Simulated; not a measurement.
**ZrNH+ (quartet): correlated methods under varied settings at a displaced geometry (v1)**

Aim: run ZrNH+ (quartet) at one geometry under a spread of methods and options, and see what each costs and gives.

Method: the settings change from run to run; program: unnamed code, Gaussian basis.

26 further runs of the same task are left out: 8 for a known fault of the program, 8 that didn't finish, 10 set aside as unsound or not needed. Runs told in other sessions of the task aren't counted.

## 1. What is computed

The geometry is a PBE0/def2-TZVP stationary point (not a proven minimum) with its atoms shifted at random (size 0.040 Å). No spin-orbit coupling is included. Elements past krypton take def2 core potentials.

3 atoms, charge 1, spin multiplicity 4.

Atoms are counted from 1 here; the program's logs count them from 0.

Bond lengths: Zr1–N2 1.941 Å, N2–H3 1.065 Å. Angles: Zr1–N2–H3 175.5°.

## 2. BCCD on UHF/def2-SVP

in.yaml reads:

```yaml
crystal:
  periodic: [false, false, false]
  atoms:
    - {symbol: Zr, position_ang: [-0.015433, -0.009008, 1.647978]}
    - {symbol: N, position_ang: [-0.016266, -0.025151, -0.293000]}
    - {symbol: H, position_ang: [0.031698, 0.034159, -1.354978]}
basis:
  gaussian: {orbitals: def2-SVP}
total_charge: 1
magnetization: {spin_polarized: true, initial_magnetization: 3}
hamiltonian: {pseudopotentials: {relativity: none}}
correlation: {method: bccd, electrons: outside_noble_gas}
```

On the command line:

```
$ dft run in.yaml --threads 1 --pin off --events-out ev --progress --plain --max-ram 2393MiB
```

Standard output, shortened:

```text
Functional definition: HF
  name "HF"
  cite "Fock, Z. Phys. 61, 126 (1930) doi:10.1007/BF01340294"
  parent pbe
[...]
525 factors; integrals over basis functions are off by at most 9.4e-4 eV
[...]
mean field -2754.08911119 eV, -101.2109080475 hartree, gradient 1.8e-10 eV, S^2 3.758374; 45 other end points of the search recorded, 0 dependent functions left out
determinant -2754.08911119 eV, -101.2109080475 hartree, with singles and doubles -2759.25046363 eV, -101.4005842514 hartree
determinant -2754.08844343 eV, -101.2108835077 hartree, with singles and doubles -2759.24997663 eV, -101.4005663545 hartree
determinant -2754.07221684 eV, -101.2102871916 hartree, with singles and doubles -2759.23521727 eV, -101.4000239579 hartree
determinant -2754.07140451 eV, -101.2102573390 hartree, with singles and doubles -2759.23460379 eV, -101.4000014130 hartree
determinant -2753.43484025 eV, -101.1868640341 hartree, with singles and doubles -2758.58318035 eV, -101.3760620430 hartree
determinant -2753.43395077 eV, -101.1868313463 hartree, with singles and doubles -2758.58244640 eV, -101.3760350710 hartree
determinant -2753.24640132 eV, -101.1799390312 hartree, with singles and doubles -2758.23260829 eV, -101.3631787575 hartree
determinant -2753.24288012 eV, -101.1798096293 hartree, with singles and doubles -2758.22833583 eV, -101.3630217475 hartree
[...]
determinant -2750.71361848 eV, -101.0868609785 hartree, with singles and doubles -2754.91111072 eV, -101.2411159732 hartree
determinant -2750.70324122 eV, -101.0864796213 hartree, with singles and doubles -2755.17499736 eV, -101.2508136283 hartree
determinant -2750.66390973 eV, -101.0850342157 hartree, with singles and doubles -2754.91866191 eV, -101.2413934744 hartree
determinant -2750.65753468 eV, -101.0847999369 hartree, with singles and doubles -2754.90466031 eV, -101.2408789249 hartree
determinant -2750.65624307 eV, -101.0847524712 hartree, with singles and doubles -2754.91681292 eV, -101.2413255250 hartree
determinant -2754.08911119 eV, -101.2109080475 hartree, with singles and doubles -2759.25391572 eV, -101.4007111131 hartree
determinant -2754.08844343 eV, -101.2108835077 hartree, with singles and doubles -2759.25343508 eV, -101.4006934499 hartree
determinant -2754.07221684 eV, -101.2102871916 hartree, with singles and doubles -2759.23907742 eV, -101.4001658159 hartree
determinant -2754.07140451 eV, -101.2102573390 hartree, with singles and doubles -2759.23846988 eV, -101.4001434891 hartree
5 core orbitals not correlated: weight in the atoms' cores, before any rotation towards them, 0.984 or more for the frozen orbitals, at most 0.012 for the correlated occupied ones
reference -2754.08911119 eV, -101.2109080475 hartree; 6, 3 occupied and 39, 42 virtual orbitals, 525 factors
second order -4.69719224 eV of doubles, -0.00000000 eV of singles
cycle   1  -5.12821222 eV  change    3.7e-2 eV  update   1.9e-2
[...]
cycle  10  -5.13403819 eV  change    3.3e-6 eV  update   1.0e-5
Total energy: -2759.22314938 eV, -101.3995804711 hartree
```

Run time: 31 s. Hardware: 1 thread of Arm Neoverse V2, shared host.

From the report: ⟨S²⟩ of the determinant 3.758 (pure quartet: 3.75); correlation -5.1340 eV; largest double amplitude 0.06.

## 3. CCSD(T) on UHF/def2-SVPD

in.yaml reads:

```yaml
crystal:
  periodic: [false, false, false]
  atoms:
    - {symbol: Zr, position_ang: [-0.015433, -0.009008, 1.647978]}
    - {symbol: N, position_ang: [-0.016266, -0.025151, -0.293000]}
    - {symbol: H, position_ang: [0.031698, 0.034159, -1.354978]}
basis:
  gaussian: {orbitals: def2-SVPD}
total_charge: 1
magnetization: {spin_polarized: true, initial_magnetization: 3}
correlation: {method: ccsd_t, electrons: outside_noble_gas}
```

Launched as before.

Standard output, shortened:

```text
Functional definition: HF
  name "HF"
  cite "Fock, Z. Phys. 61, 126 (1930) doi:10.1007/BF01340294"
  parent pbe
[...]
592 factors; integrals over basis functions are off by at most 1.4e-3 eV
[...]
mean field -2754.17027705 eV, -101.2138908378 hartree, gradient 4.7e-10 eV, S^2 3.759415; 46 other end points of the search recorded, 0 dependent functions left out
determinant -2754.17027705 eV, -101.2138908378 hartree, with singles and doubles -2759.56928782 eV, -101.4123008242 hartree
determinant -2754.16910572 eV, -101.2138477923 hartree, with singles and doubles -2759.56850059 eV, -101.4122718940 hartree
determinant -2754.15339526 eV, -101.2132704434 hartree, with singles and doubles -2759.55193551 eV, -101.4116631385 hartree
determinant -2754.15208507 eV, -101.2132222950 hartree, with singles and doubles -2759.55216681 eV, -101.4116716388 hartree
[...]
determinant -2754.17027705 eV, -101.2138908378 hartree, with singles and doubles -2759.56738448 eV, -101.4122308778 hartree
determinant -2754.16910572 eV, -101.2138477923 hartree, with singles and doubles -2759.56643499 eV, -101.4121959846 hartree
determinant -2754.15339526 eV, -101.2132704434 hartree, with singles and doubles -2759.55276353 eV, -101.4116935677 hartree
determinant -2754.15208507 eV, -101.2132222950 hartree, with singles and doubles -2759.55169107 eV, -101.4116541555 hartree
5 core orbitals not correlated: weight in the atoms' cores, before any rotation towards them, 0.984 or more for the frozen orbitals, at most 0.012 for the correlated occupied ones
reference -2754.17027705 eV, -101.2138908378 hartree; 6, 3 occupied and 51, 54 virtual orbitals, 592 factors
second order -4.92736999 eV of doubles, -0.00000000 eV of singles
cycle   1  -5.39710981 eV  change   -2.4e-6 eV  update   4.6e-6
perturbative correction -0.23177333 eV, -0.0085175128 hartree
Total energy: -2759.79916019 eV, -101.4207484779 hartree
```

Wall time 52 s (1 thread of Arm Neoverse V2, shared host).

From the report: ⟨S²⟩ of the determinant 3.759 (pure quartet: 3.75); correlation -5.6289 eV; T1 0.027; largest double amplitude 0.05.

## 4. CCSD on UHF/def2-SVP

Changes to in.yaml since step 3:

```diff
@@ -7,5 +7,6 @@
 basis:
-  gaussian: {orbitals: def2-SVPD}
+  gaussian: {orbitals: def2-SVP}
 total_charge: 1
 magnetization: {spin_polarized: true, initial_magnetization: 3}
-correlation: {method: ccsd_t, electrons: outside_noble_gas}
+correlation: {method: ccsd, electrons: valence, diis_vectors: 1}
+accuracy: high
```

The command is unchanged.

Standard output, shortened:

```text
Functional definition: HF
  name "HF"
  cite "Fock, Z. Phys. 61, 126 (1930) doi:10.1007/BF01340294"
  parent pbe
[...]
1005 factors; integrals over basis functions are off by at most 3.4e-9 eV
[...]
mean field -2754.08915585 eV, -101.2109096886 hartree, gradient 7.9e-11 eV, S^2 3.758374; 48 other end points of the search recorded, 0 dependent functions left out
determinant -2754.08915585 eV, -101.2109096886 hartree, with singles and doubles -2762.84744269 eV, -101.5327707936 hartree
determinant -2754.08848811 eV, -101.2108851498 hartree, with singles and doubles -2762.84691253 eV, -101.5327513107 hartree
determinant -2754.07226105 eV, -101.2102888164 hartree, with singles and doubles -2762.83443992 eV, -101.5322929504 hartree
determinant -2754.07144874 eV, -101.2102589644 hartree, with singles and doubles -2762.83380240 eV, -101.5322695222 hartree
[...]
determinant -2754.08915585 eV, -101.2109096886 hartree, with singles and doubles -2762.85056129 eV, -101.5328854001 hartree
determinant -2754.08848811 eV, -101.2108851498 hartree, with singles and doubles -2762.85004457 eV, -101.5328664109 hartree
determinant -2754.07226105 eV, -101.2102888164 hartree, with singles and doubles -2762.83761326 eV, -101.5324095688 hartree
determinant -2754.07144874 eV, -101.2102589644 hartree, with singles and doubles -2762.83698233 eV, -101.5323863825 hartree
1 core orbitals not correlated: weight in the atoms' cores, before any rotation towards them, 1.000 or more for the frozen orbitals, at most 0.000 for the correlated occupied ones
reference -2754.08915585 eV, -101.2109096886 hartree; 10, 7 occupied and 39, 42 virtual orbitals, 1005 factors
second order -8.19552791 eV of doubles, -0.00000000 eV of singles
cycle   1  -8.76140767 eV  change   -2.2e-6 eV  update   5.8e-6
[...]
cycle  58  -8.76140544 eV  change   9.4e-10 eV  update   2.0e-9
Total energy: -2762.85056128 eV, -101.5328853997 hartree
```

It took 89 s on 1 thread of Arm Neoverse V2, shared host; peak memory 0.26 GiB.

From the report: ⟨S²⟩ of the determinant 3.758 (pure quartet: 3.75); correlation -8.7614 eV; T1 0.025; largest double amplitude 0.06.

## 5. All runs side by side

```
                   level         correlated  functions  energy (eV)  time
    BCCD on UHF/def2-SVP  outside noble gas         50   -2759.2231  31 s
CCSD(T) on UHF/def2-SVPD  outside noble gas         62   -2759.7992  52 s
    CCSD on UHF/def2-SVP            valence         50   -2762.8506  89 s
```

## 6. Results

```
quantity                       value
    runs                           3
quickest  BCCD on UHF/def2-SVP, 31 s
 slowest  CCSD on UHF/def2-SVP, 89 s
```

What this shows: Total energies in different bases, with other cores or another treatment of relativity can't be set against each other. CCSD on UHF/def2-SVP took 3 times as long as BCCD on UHF/def2-SVP; the jobs differ in more than the method.
